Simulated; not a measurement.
# Ti: relaxing cell and atoms and phonons, part 2 of 2

The task, for Ti: 2 runs in a chain (relaxing cell and atoms and phonons).

DFT PBEsol, scalar-relativistic, plane waves, PAW. Earlier steps stand in the parts before.

### 3 Phonons: mesh 16×16×12

It takes the final geometry of step 2.

File input.yaml:

```yaml
crystal:
  lattice:
    - [2.9015086214, 0.0, 0.0]
    - [-1.4507543107, 2.5127801755, 0.0]
    - [0.0, 0.0, 4.5870165217]
  atoms:
    - { symbol: Ti, position: [0.3333333333, 0.6666666667, 0.25] }
    - { symbol: Ti, position: [0.6666666667, 0.3333333333, 0.75] }
scf:
  occupations: { method: gaussian, width: 0.1 }
output:
  forces: true
  stress: true
  eigenvalues: true
hamiltonian:
  xc: pbesol
kpoints:
  mp_grid: { grid: [16, 16, 12] }
phonons:
  method: dfpt
  qmesh: [4, 4, 3]
  thermal_expansion: {}
```

The run is started by

```console
> dft run input.yaml --threads 4 --pin off --max-ram 8192MiB --backend cpu --events-out ev --progress --plain --runs-dir out
```

Standard output (excerpt; [...] marks lines left out):

```text
Warning: RAYON_NUM_THREADS=4 ignored (pool sized by the plan → 4); use --threads N
[...]
Pseudopotentials: kind: paw
Pseudopotential: Ti, paw, valence charge 12, recommended cutoff 420 eV (normal), Ti.paw
Functional definition: PBEsol
[...]
Crystal: 2 atoms, lattice volume = 33.443 Å³
Basis set: ecut = 487.2 eV, 809 PW (Γ), exchange–correlation on 48×48×72 points (8 copies of the dense FFT grid, shifted against one another)
Bands: 16, of which v1, the nominal top of the filled ones, is band 12 counted from 1 (11 counted from 0)
Symmetry: 24 space group operations
Space group: P63/mmc (ITA 194), of the structure as read, at distance tolerance 3.2e-5 Å
k-points: 210 of 3072
[...]
SCF iter   1: F=—  HF=-4947.805194 eV  |F-HF|=—  |Δ(HF+E_count)|=         —  Δρ=8.53e-3  dr2=1.83e-2  ethr=1.77e-3  ⟨swp⟩=3.7  Hψ=13619  notcnv=0
[...]
  1000.00    2.93238    2.93238    4.61063    34.3345 |   12.52   12.52    5.25   30.29 |   26.95 |    57.796    55.835 |   103.41   107.04
  stiffness (GPa) against the strains that keep the symmetry, 3 along the crystal's axis
    without vibrations: C11 + C12 272.46, C13 82.96, C33 196.53
  the static fit leaves 0.001 meV an atom of the energies and, of the stresses, 0.000 GPa of each cell's largest along a strain (root mean squares over the cells), whose Pulay part it has at -0.021 GPa
  vibrations' free energy: its fit passes through its cells
  the electrons' free energy at temperature is in it; its fit leaves 0.0023 meV an atom at the most
  free energies summed between the sampled wave vectors
  estimated error of the fitted expansion in any direction: up to 1.330e-6/K, at 1000 K (an estimate, not a bound: it was exceeded on models of known expansion)
  by sums over the sampled wave vectors an expansion of the volume parts by up to 0.45e-6/K
  by a static energy of one degree less an expansion of the volume parts by up to 0.00e-6/K
```

Wall time 60 min (4 threads of Intel Xeon Platinum 8175M at 2.50GHz (Skylake/Cascade Lake), shared host); peak memory 5.2 GiB.

### 4 The runs side by side

This closing draws on all 2 parts.

| step | volume (Å³/atom) | pressure (GPa) | energy (eV) | gap on the mesh (eV) | time |
| --- | --- | --- | --- | --- | --- |
| 2 | 16.72 | 0.0 | -4947.793 | 0.00 | 13 s |

| quantity | value |
| --- | --- |
| relaxed cell, step 2 | a = 2.902 Å, b = 2.902 Å, c = 4.587 Å, α = 90.00°, β = 90.00°, γ = 120.00° |

In words: Against the measured lattice constant a of Ti, 2.9536 Å (298 K; “Impact of oxygen ordering on titanium lattice parameters”, 2024, arxiv:2402.07147), the calculated 2.902 Å is off by -1.8 %. 4 values of this kind are on record (2.9536 to 2.9646 Å); this one was drawn at random, colder ones first, those with a stated uncertainty first. Measured lattice constant c of Ti: 4.685 Å (298 K; “Impact of oxygen ordering on titanium lattice parameters”, 2024, arxiv:2402.07147). This calculation gives 4.587 Å (-2.1 %). 4 values of this kind are on record (4.685 to 4.7036 Å); this one was drawn at random, colder ones first, those with a stated uncertainty first. That is the cell relaxed with PBEsol, without thermal expansion or zero-point motion.
